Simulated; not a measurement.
# SiNi3: freezing in a mode

This session takes SiNi3 and sets out to trace the energy along mode 9.

Method: DFT PBEsol, scalar-relativistic, plane waves, PAW.

3 further runs of the same task are left out: 3 set aside as unsound or not needed. Runs told in other sessions of the task aren't counted.

### Step 1. The starting structure

It takes space group Pm-3m (No. 221, cubic). The conventional cell has a = 3.461 Å, b = 3.461 Å, c = 3.461 Å, α = 90.00°, β = 90.00°, γ = 90.00°. Si (site symmetry m-3m) has 12 Ni at 2.45 Å in its first shell of neighbours. Ni (site symmetry 4/mmm) is surrounded by 4 Si at 2.45 Å and 8 Ni at 2.45 Å.

As a file:

```
CELL_PARAMETERS angstrom
3.46125 0.00000 0.00000
0.00000 3.46125 0.00000
0.00000 0.00000 6.92249
ATOMIC_POSITIONS crystal
Si 0.00000 0.00000 0.50000
Si 0.00000 0.00000 0.00000
Ni 0.00000 0.50000 0.25000
Ni 0.00000 0.50000 0.75000
Ni 0.50000 0.00000 0.25000
Ni 0.50000 0.00000 0.75000
Ni 0.50000 0.50000 0.00000
Ni 0.50000 0.50000 0.50000
```

It is built from the cell relaxed beforehand with the same method (10.37 Å³/atom).

### Step 2. The reference cell

The cell is repeated 2 times, 8 atoms in all. Reference values: F = -36077.0846 eV; pressure -0.02 GPa; largest force 0.000 eV/Å; gap on the mesh none (metal). It was computed beforehand with the settings of the runs below.

### Step 3. The scan: freezing in a mode

Mode 9 of the phonon run on this cell, counted from the lowest, is frozen in: each atom moves by x times its row below, so x is the largest displacement.

```
atom     ux     uy      uz
 Si1  0.000  0.000   0.000
 Si2  0.000  0.000   0.000
 Ni3  0.000  0.000   1.000
 Ni4  0.000  0.000   1.000
 Ni5  0.000  0.000  -1.000
 Ni6  0.000  0.000  -1.000
 Ni7  0.000  0.000   0.000
 Ni8  0.000  0.000   0.000
```

### Step 4. At x = -0.120 Å

Contents of input.yaml:

```yaml
crystal:
  lattice:
    - [3.46124576, 0.0, 0.0]
    - [0.0, 3.46124576, 0.0]
    - [0.0, 0.0, 6.9224915201]
  atoms:
    - { symbol: Si, position: [0.0, 0.0, 0.5] }
    - { symbol: Si, position: [0.0, 0.0, 0.0] }
    - { symbol: Ni, position: [0.0, 0.5, 0.2326652009] }
    - { symbol: Ni, position: [0.0, 0.5, 0.7326652009] }
    - { symbol: Ni, position: [0.5, 0.0, 0.2673347991] }
    - { symbol: Ni, position: [0.5, 0.0, 0.7673347991] }
    - { symbol: Ni, position: [0.5, 0.5, 0.0] }
    - { symbol: Ni, position: [0.5, 0.5, 0.5] }
basis:
  ecutwfc: 420
kpoints:
  mp_grid: { grid: [14, 14, 8] }
hamiltonian:
  xc: pbesol
scf:
  occupations: { method: gaussian, width: 0.15 }
output:
  forces: true
  stress: true
  eigenvalues: true
```

Command:

```
$ dft run input.yaml --threads 2 --pin off --max-ram 5120MiB --backend cpu --events-out ev --progress --plain --runs-dir out
```

Output, cut to the lines that bear on the results:

```text
Warning: RAYON_NUM_THREADS=2 ignored (pool sized by the plan → 2); use --threads N
[...]
Pseudopotentials: kind: paw
Pseudopotential: Si, paw, valence charge 4, recommended cutoff 420 eV (normal), Si.paw
Pseudopotential: Ni, paw, valence charge 18, recommended cutoff 420 eV (normal), Ni.paw
Functional definition: PBEsol
[...]
Crystal: 8 atoms, lattice volume = 82.933 Å³
Basis set: ecut = 420 eV, 1619 PW (Γ), exchange–correlation on 48×48×96 points (8 copies of the dense FFT grid, shifted against one another)
Bands: 70, of which v1, the nominal top of the filled ones, is band 58 counted from 1 (57 counted from 0)
Symmetry: 16 space group operations
Space group: P-4m2 (ITA 115), of the structure as read, at distance tolerance 4.4e-5 Å
k-points: 180 of 1568 (time reversal used)
[...]
SCF iter   1: F=—  HF=-36076.855905 eV  |F-HF|=—  |Δ(HF+E_count)|=         —  Δρ=2.16e-2  dr2=1.94e-1  ethr=1.77e-3  ⟨swp⟩=5.1  Hψ=43441  notcnv=0  defer=40
[...]
SCF iter   7: F=-36076.815159 eV  HF=-36076.815160 eV  |F-HF|=3.55e-8  |Δ(HF+E_count)|=   2.12e-8  Δρ=1.03e-5  dr2=4.94e-8  ethr=8.62e-11  ⟨swp⟩=9.5  Hψ=57563  notcnv=0
[...]
SCF converged after 7 iterations
Free energy (F): -36076.815159 eV
[...]
E sigma→0 (E₀):  -36076.792310 eV
Entropy (-TS):   -0.045698 eV (-5.712 meV/atom)
Fermi energy:    18.215020 eV
[...]
--- Forces (eV/Å), atoms counted from 1 ---
  atom   1  Si    -0.00000000     0.00000000    -0.00000000
  atom   2  Si    -0.00000000     0.00000000    -0.00000000
  atom   3  Ni    -0.00000000    -0.00000000     1.12076727
  atom   4  Ni    -0.00000000    -0.00000000     1.12076727
  atom   5  Ni    -0.00000000     0.00000000    -1.12076727
  atom   6  Ni    -0.00000000     0.00000000    -1.12076727
  atom   7  Ni     0.00000000     0.00000000    -0.00000000
  atom   8  Ni     0.00000000     0.00000000     0.00000000
[...]
--- Stress (GPa, compression-positive) ---
        1.869875       0.000000      -0.000000
        0.000000       1.869875       0.000000
       -0.000000       0.000000       2.130528
  P = ⅓ Tr σ = 1.9568 GPa (19.568 kbar)
--- Band table (eV; the first three rows and the last of 180) ---
[...]
```

It took 27 s on 2 threads of Intel Xeon Platinum 8488C (Sapphire Rapids), shared host; peak memory 0.99 GiB.

### Step 5. Point x = 0.090 Å

Changes to input.yaml since step 4:

```diff
@@ -8,6 +8,6 @@
     - { symbol: Si, position: [0.0, 0.0, 0.0] }
-    - { symbol: Ni, position: [0.0, 0.5, 0.2326652009] }
-    - { symbol: Ni, position: [0.0, 0.5, 0.7326652009] }
-    - { symbol: Ni, position: [0.5, 0.0, 0.2673347991] }
-    - { symbol: Ni, position: [0.5, 0.0, 0.7673347991] }
+    - { symbol: Ni, position: [0.0, 0.5, 0.2630010993] }
+    - { symbol: Ni, position: [0.0, 0.5, 0.7630010993] }
+    - { symbol: Ni, position: [0.5, 0.0, 0.2369989007] }
+    - { symbol: Ni, position: [0.5, 0.0, 0.7369989007] }
     - { symbol: Ni, position: [0.5, 0.5, 0.0] }
```

Command:

```
$ dft run input.yaml --threads 2 --pin off --max-ram 5120MiB --backend cpu --events-out ev --progress --plain --runs-dir out
```

Output, cut to the lines that bear on the results:

```text
[...]
SCF converged after 7 iterations
Free energy (F): -36076.932969 eV
[...]
E sigma→0 (E₀):  -36076.910915 eV
Entropy (-TS):   -0.044107 eV (-5.513 meV/atom)
Fermi energy:    18.218686 eV
[...]
--- Forces (eV/Å), atoms counted from 1 ---
  atom   1  Si     0.00000000     0.00000000     0.00000000
  atom   2  Si     0.00000000     0.00000000     0.00000000
  atom   3  Ni     0.00000000     0.00000000    -0.84228488
  atom   4  Ni     0.00000000     0.00000000    -0.84228488
  atom   5  Ni     0.00000000    -0.00000000     0.84228488
  atom   6  Ni     0.00000000    -0.00000000     0.84228488
  atom   7  Ni    -0.00000000    -0.00000000     0.00000000
  atom   8  Ni    -0.00000000    -0.00000000    -0.00000000
[...]
--- Stress (GPa, compression-positive) ---
        1.023402       0.000000      -0.000000
        0.000000       1.023402       0.000000
       -0.000000       0.000000       1.225591
  P = ⅓ Tr σ = 1.0908 GPa (10.908 kbar)
--- Band table (eV; the first three rows and the last of 180) ---
[...]
```

Wall time 27 s (2 threads of Intel Xeon Platinum 8488C (Sapphire Rapids), shared host); peak memory 1 GiB.

### Step 6. At x = -0.060 Å

Changes to input.yaml since step 5:

```diff
@@ -8,6 +8,6 @@
     - { symbol: Si, position: [0.0, 0.0, 0.0] }
-    - { symbol: Ni, position: [0.0, 0.5, 0.2630010993] }
-    - { symbol: Ni, position: [0.0, 0.5, 0.7630010993] }
-    - { symbol: Ni, position: [0.5, 0.0, 0.2369989007] }
-    - { symbol: Ni, position: [0.5, 0.0, 0.7369989007] }
+    - { symbol: Ni, position: [0.0, 0.5, 0.2413326004] }
+    - { symbol: Ni, position: [0.0, 0.5, 0.7413326004] }
+    - { symbol: Ni, position: [0.5, 0.0, 0.2586673996] }
+    - { symbol: Ni, position: [0.5, 0.0, 0.7586673996] }
     - { symbol: Ni, position: [0.5, 0.5, 0.0] }
```

Command:

```
$ dft run input.yaml --threads 2 --pin off --max-ram 5120MiB --backend cpu --events-out ev --progress --plain --runs-dir out
```

Output, cut to the lines that bear on the results:

```text
[...]
SCF converged after 7 iterations
Free energy (F): -36077.017209 eV
[...]
E sigma→0 (E₀):  -36076.995781 eV
Entropy (-TS):   -0.042857 eV (-5.357 meV/atom)
Fermi energy:    18.223152 eV
[...]
--- Forces (eV/Å), atoms counted from 1 ---
  atom   1  Si    -0.00000000     0.00000000    -0.00000000
  atom   2  Si    -0.00000000     0.00000000    -0.00000000
  atom   3  Ni    -0.00000000    -0.00000000     0.56151945
  atom   4  Ni    -0.00000000    -0.00000000     0.56151945
  atom   5  Ni    -0.00000000     0.00000000    -0.56151945
  atom   6  Ni    -0.00000000     0.00000000    -0.56151945
  atom   7  Ni     0.00000000     0.00000000    -0.00000000
  atom   8  Ni     0.00000000     0.00000000    -0.00000000
[...]
--- Stress (GPa, compression-positive) ---
        0.435004       0.000000      -0.000000
        0.000000       0.435004       0.000000
       -0.000000       0.000000       0.543184
  P = ⅓ Tr σ = 0.4711 GPa (4.711 kbar)
--- Band table (eV; the first three rows and the last of 180) ---
[...]
```

Run time: 27 s. Hardware: 2 threads of Intel Xeon Platinum 8488C (Sapphire Rapids), shared host; peak memory 0.99 GiB.

### Step 7. Point x = 0.030 Å

Changes to input.yaml since step 6:

```diff
@@ -8,6 +8,6 @@
     - { symbol: Si, position: [0.0, 0.0, 0.0] }
-    - { symbol: Ni, position: [0.0, 0.5, 0.2413326004] }
-    - { symbol: Ni, position: [0.0, 0.5, 0.7413326004] }
-    - { symbol: Ni, position: [0.5, 0.0, 0.2586673996] }
-    - { symbol: Ni, position: [0.5, 0.0, 0.7586673996] }
+    - { symbol: Ni, position: [0.0, 0.5, 0.2543336998] }
+    - { symbol: Ni, position: [0.0, 0.5, 0.7543336998] }
+    - { symbol: Ni, position: [0.5, 0.0, 0.2456663002] }
+    - { symbol: Ni, position: [0.5, 0.0, 0.7456663002] }
     - { symbol: Ni, position: [0.5, 0.5, 0.0] }
```

Command:

```
$ dft run input.yaml --threads 2 --pin off --max-ram 5120MiB --backend cpu --events-out ev --progress --plain --runs-dir out
```

Output, cut to the lines that bear on the results:

```text
Warning: RAYON_NUM_THREADS=2 ignored (pool sized by the plan → 2); use --threads N
[...]
[... 4 set-up lines as earlier in the session ...]
[...]
Crystal: 8 atoms, lattice volume = 82.933 Å³
Basis set: ecut = 420 eV, 1619 PW (Γ), exchange–correlation on 48×48×96 points (8 copies of the dense FFT grid, shifted against one another)
Bands: 70, of which v1, the nominal top of the filled ones, is band 58 counted from 1 (57 counted from 0)
[... 2 set-up lines as earlier in the session ...]
k-points: 180 of 1568 (time reversal used)
[...]
SCF converged after 7 iterations
Free energy (F): -36077.067725 eV
[...]
E sigma→0 (E₀):  -36077.046656 eV
Entropy (-TS):   -0.042139 eV (-5.267 meV/atom)
Fermi energy:    18.226572 eV
[...]
--- Forces (eV/Å), atoms counted from 1 ---
  atom   1  Si     0.00000000    -0.00000000     0.00000000
  atom   2  Si     0.00000000    -0.00000000     0.00000000
  atom   3  Ni     0.00000000     0.00000000    -0.28050601
  atom   4  Ni     0.00000000     0.00000000    -0.28050601
  atom   5  Ni     0.00000000    -0.00000000     0.28050601
  atom   6  Ni     0.00000000    -0.00000000     0.28050601
  atom   7  Ni    -0.00000000    -0.00000000     0.00000000
  atom   8  Ni    -0.00000000    -0.00000000     0.00000000
[...]
--- Stress (GPa, compression-positive) ---
        0.089003       0.000000      -0.000000
        0.000000       0.089003       0.000000
       -0.000000       0.000000       0.119326
  P = ⅓ Tr σ = 0.0991 GPa (0.991 kbar)
--- Band table (eV; the first three rows and the last of 180) ---
[...]
```

Wall time 27 s (2 threads of Intel Xeon Platinum 8488C (Sapphire Rapids), shared host); peak memory 0.98 GiB.

### Step 8. Point x = 0.105 Å

Changes to input.yaml since step 7:

```diff
@@ -8,6 +8,6 @@
     - { symbol: Si, position: [0.0, 0.0, 0.0] }
-    - { symbol: Ni, position: [0.0, 0.5, 0.2543336998] }
-    - { symbol: Ni, position: [0.0, 0.5, 0.7543336998] }
-    - { symbol: Ni, position: [0.5, 0.0, 0.2456663002] }
-    - { symbol: Ni, position: [0.5, 0.0, 0.7456663002] }
+    - { symbol: Ni, position: [0.0, 0.5, 0.2651679492] }
+    - { symbol: Ni, position: [0.0, 0.5, 0.7651679492] }
+    - { symbol: Ni, position: [0.5, 0.0, 0.2348320508] }
+    - { symbol: Ni, position: [0.5, 0.0, 0.7348320508] }
     - { symbol: Ni, position: [0.5, 0.5, 0.0] }
```

Command:

```
$ dft run input.yaml --threads 2 --pin off --max-ram 5120MiB --backend cpu --events-out ev --progress --plain --runs-dir out
```

Output, cut to the lines that bear on the results:

```text
[...]
SCF converged after 7 iterations
Free energy (F): -36076.878241 eV
[...]
E sigma→0 (E₀):  -36076.855794 eV
Entropy (-TS):   -0.044893 eV (-5.612 meV/atom)
Fermi energy:    18.216640 eV
[...]
--- Forces (eV/Å), atoms counted from 1 ---
  atom   1  Si     0.00000000     0.00000000     0.00000000
  atom   2  Si     0.00000000     0.00000000     0.00000000
  atom   3  Ni     0.00000000     0.00000000    -0.98187099
  atom   4  Ni     0.00000000     0.00000000    -0.98187099
  atom   5  Ni     0.00000000    -0.00000000     0.98187099
  atom   6  Ni     0.00000000    -0.00000000     0.98187099
  atom   7  Ni    -0.00000000    -0.00000000     0.00000000
  atom   8  Ni    -0.00000000    -0.00000000     0.00000000
[...]
--- Stress (GPa, compression-positive) ---
        1.413630       0.000000      -0.000000
        0.000000       1.413630       0.000000
       -0.000000       0.000000       1.652390
  P = ⅓ Tr σ = 1.4932 GPa (14.932 kbar)
--- Band table (eV; the first three rows and the last of 180) ---
[...]
```

It took 28 s on 2 threads of Intel Xeon Platinum 8488C (Sapphire Rapids), shared host; peak memory 1 GiB.

### Step 9. x = 0.075 Å

Changes to input.yaml since step 8:

```diff
@@ -8,6 +8,6 @@
     - { symbol: Si, position: [0.0, 0.0, 0.0] }
-    - { symbol: Ni, position: [0.0, 0.5, 0.2651679492] }
-    - { symbol: Ni, position: [0.0, 0.5, 0.7651679492] }
-    - { symbol: Ni, position: [0.5, 0.0, 0.2348320508] }
-    - { symbol: Ni, position: [0.5, 0.0, 0.7348320508] }
+    - { symbol: Ni, position: [0.0, 0.5, 0.2608342495] }
+    - { symbol: Ni, position: [0.0, 0.5, 0.7608342495] }
+    - { symbol: Ni, position: [0.5, 0.0, 0.2391657505] }
+    - { symbol: Ni, position: [0.5, 0.0, 0.7391657505] }
     - { symbol: Ni, position: [0.5, 0.5, 0.0] }
```

Command:

```
$ dft run input.yaml --threads 2 --pin off --max-ram 5120MiB --backend cpu --events-out ev --progress --plain --runs-dir out
```

Output, cut to the lines that bear on the results:

```text
Warning: RAYON_NUM_THREADS=2 ignored (pool sized by the plan → 2); use --threads N
[...]
[... 4 set-up lines as earlier in the session ...]
[...]
Crystal: 8 atoms, lattice volume = 82.933 Å³
Basis set: ecut = 420 eV, 1619 PW (Γ), exchange–correlation on 48×48×96 points (8 copies of the dense FFT grid, shifted against one another)
Bands: 70, of which v1, the nominal top of the filled ones, is band 58 counted from 1 (57 counted from 0)
[... 2 set-up lines as earlier in the session ...]
k-points: 180 of 1568 (time reversal used)
[...]
SCF converged after 7 iterations
Free energy (F): -36076.979301 eV
[...]
E sigma→0 (E₀):  -36076.957594 eV
Entropy (-TS):   -0.043416 eV (-5.427 meV/atom)
Fermi energy:    18.220943 eV
[...]
--- Forces (eV/Å), atoms counted from 1 ---
  atom   1  Si     0.00000000    -0.00000000     0.00000000
  atom   2  Si     0.00000000    -0.00000000     0.00000000
  atom   3  Ni     0.00000000     0.00000000    -0.70206396
  atom   4  Ni     0.00000000     0.00000000    -0.70206396
  atom   5  Ni     0.00000000    -0.00000000     0.70206396
  atom   6  Ni     0.00000000    -0.00000000     0.70206396
  atom   7  Ni    -0.00000000    -0.00000000    -0.00000000
  atom   8  Ni    -0.00000000    -0.00000000    -0.00000000
[...]
--- Stress (GPa, compression-positive) ---
        0.697915       0.000000      -0.000000
        0.000000       0.697915       0.000000
       -0.000000       0.000000       0.854146
  P = ⅓ Tr σ = 0.7500 GPa (7.500 kbar)
--- Band table (eV; the first three rows and the last of 180) ---
[...]
```

Wall time 28 s (2 threads of Intel Xeon Platinum 8488C (Sapphire Rapids), shared host); peak memory 1 GiB.

### Step 10. At x = 0.045 Å

Contents of input.yaml:

```yaml
crystal:
  lattice:
    - [3.46124576, 0.0, 0.0]
    - [0.0, 3.46124576, 0.0]
    - [0.0, 0.0, 6.9224915201]
  atoms:
    - { symbol: Si, position: [0.0, 0.0, 0.5] }
    - { symbol: Si, position: [0.0, 0.0, 0.0] }
    - { symbol: Ni, position: [0.0, 0.5, 0.2565005497] }
    - { symbol: Ni, position: [0.0, 0.5, 0.7565005497] }
    - { symbol: Ni, position: [0.5, 0.0, 0.2434994503] }
    - { symbol: Ni, position: [0.5, 0.0, 0.7434994503] }
    - { symbol: Ni, position: [0.5, 0.5, 0.0] }
    - { symbol: Ni, position: [0.5, 0.5, 0.5] }
basis:
  ecutwfc: 420
kpoints:
  mp_grid: { grid: [14, 14, 8] }
hamiltonian:
  xc: pbesol
scf:
  occupations: { method: gaussian, width: 0.15 }
output:
  forces: true
  stress: true
  eigenvalues: true
  write_density: true
  write_potential: true
  elf: true
  volumetric_format: npy
```

Command:

```
$ dft run input.yaml --threads 2 --pin off --max-ram 5120MiB --backend cpu --events-out ev --progress --plain --runs-dir out
```

Output, cut to the lines that bear on the results:

```text
Warning: RAYON_NUM_THREADS=2 ignored (pool sized by the plan → 2); use --threads N
[...]
[... 4 set-up lines as earlier in the session ...]
[...]
Crystal: 8 atoms, lattice volume = 82.933 Å³
Basis set: ecut = 420 eV, 1619 PW (Γ), exchange–correlation on 48×48×96 points (8 copies of the dense FFT grid, shifted against one another)
Bands: 70, of which v1, the nominal top of the filled ones, is band 58 counted from 1 (57 counted from 0)
[... 2 set-up lines as earlier in the session ...]
k-points: 180 of 1568 (time reversal used)
[...]
SCF converged after 7 iterations
Free energy (F): -36077.046683 eV
[...]
E sigma→0 (E₀):  -36077.025465 eV
Entropy (-TS):   -0.042435 eV (-5.304 meV/atom)
Fermi energy:    18.225085 eV
[...]
--- Forces (eV/Å), atoms counted from 1 ---
  atom   1  Si     0.00000000     0.00000000     0.00000000
  atom   2  Si     0.00000000     0.00000000     0.00000000
  atom   3  Ni     0.00000000     0.00000000    -0.42094934
  atom   4  Ni     0.00000000     0.00000000    -0.42094934
  atom   5  Ni     0.00000000    -0.00000000     0.42094934
  atom   6  Ni     0.00000000    -0.00000000     0.42094934
  atom   7  Ni    -0.00000000    -0.00000000     0.00000000
  atom   8  Ni    -0.00000000    -0.00000000     0.00000000
[...]
--- Stress (GPa, compression-positive) ---
        0.232560       0.000000      -0.000000
        0.000000       0.232560       0.000000
       -0.000000       0.000000       0.297171
  P = ⅓ Tr σ = 0.2541 GPa (2.541 kbar)
--- Band table (eV; the first three rows and the last of 180) ---
[...]
```

It took 38 s on 2 threads of Intel Xeon Platinum 8488C (Sapphire Rapids), shared host; peak memory 0.99 GiB.

Density in a lattice plane of the grid's cell (edges 3.46 and 6.92 Å, at 0.000 of the third edge), which holds Si and Ni.

Ten even steps from '0' (0.04 e/Å³) to '9' (56.09 e/Å³):
```
000000000000
000000000000
000000000000
000001210000
000004940000
000002520000
000000000000
000000000000
000000000000
000000000000
000000000000
000000000000
000000000000
000001310000
000004940000
000002420000
000000000000
000000000000
000000000000
000000000000
```
Columns run along the first of these edges and rows up along the second, over one cell in 12 and 20 even steps from the bottom left corner. Atoms in the plane (fractional): Si at (0.00, 0.50), Si at (0.00, 0.00), Ni at (0.50, 0.24), Ni at (0.50, 0.74).

ELF in the same plane.

Ten even steps from ' ' (0.17) to '@' (0.71):
```
....++##==..  ..==##++..
==**##**::      ::**##**
****++::    ..    ::++**
::::..  ..--++--..  ..::
  ..    ::**@@**::    ..
::::..  ::==**==::  ..::
****++::  ..::..  ::++**
==**%%**::      ::**%%**
..::++##++::  ::++##++::
**..--**++::  ::++**--..
....++##==..  ..==##++..
==**%%**::      ::**%%**
****++::    ..    ::++**
::::..  ..--++--..  ..::
  ..    ::**@@**::    ..
::::..  ::==**==::  ..::
****++::  ..::..  ::++**
==**%%**::      ::**%%**
..::++##++::  ::++##++::
##::::**++::  ::++**::::
```
Columns run along the first of these edges and rows up along the second, over one cell in 12 and 20 even steps from the bottom left corner. Atoms in the plane (fractional): Si at (0.00, 0.50), Si at (0.00, 0.00), Ni at (0.50, 0.24), Ni at (0.50, 0.74).

Both are smooth fields of the valence electrons: close to the nuclei they are not physical.

Outside the cores ELF peaks at 0.65 on the Si–Ni line, 0.9 Å from Si; 0.65 beside Si, off the lines to its neighbours, 1.0 Å from Si.

[end of part 1 of 2]
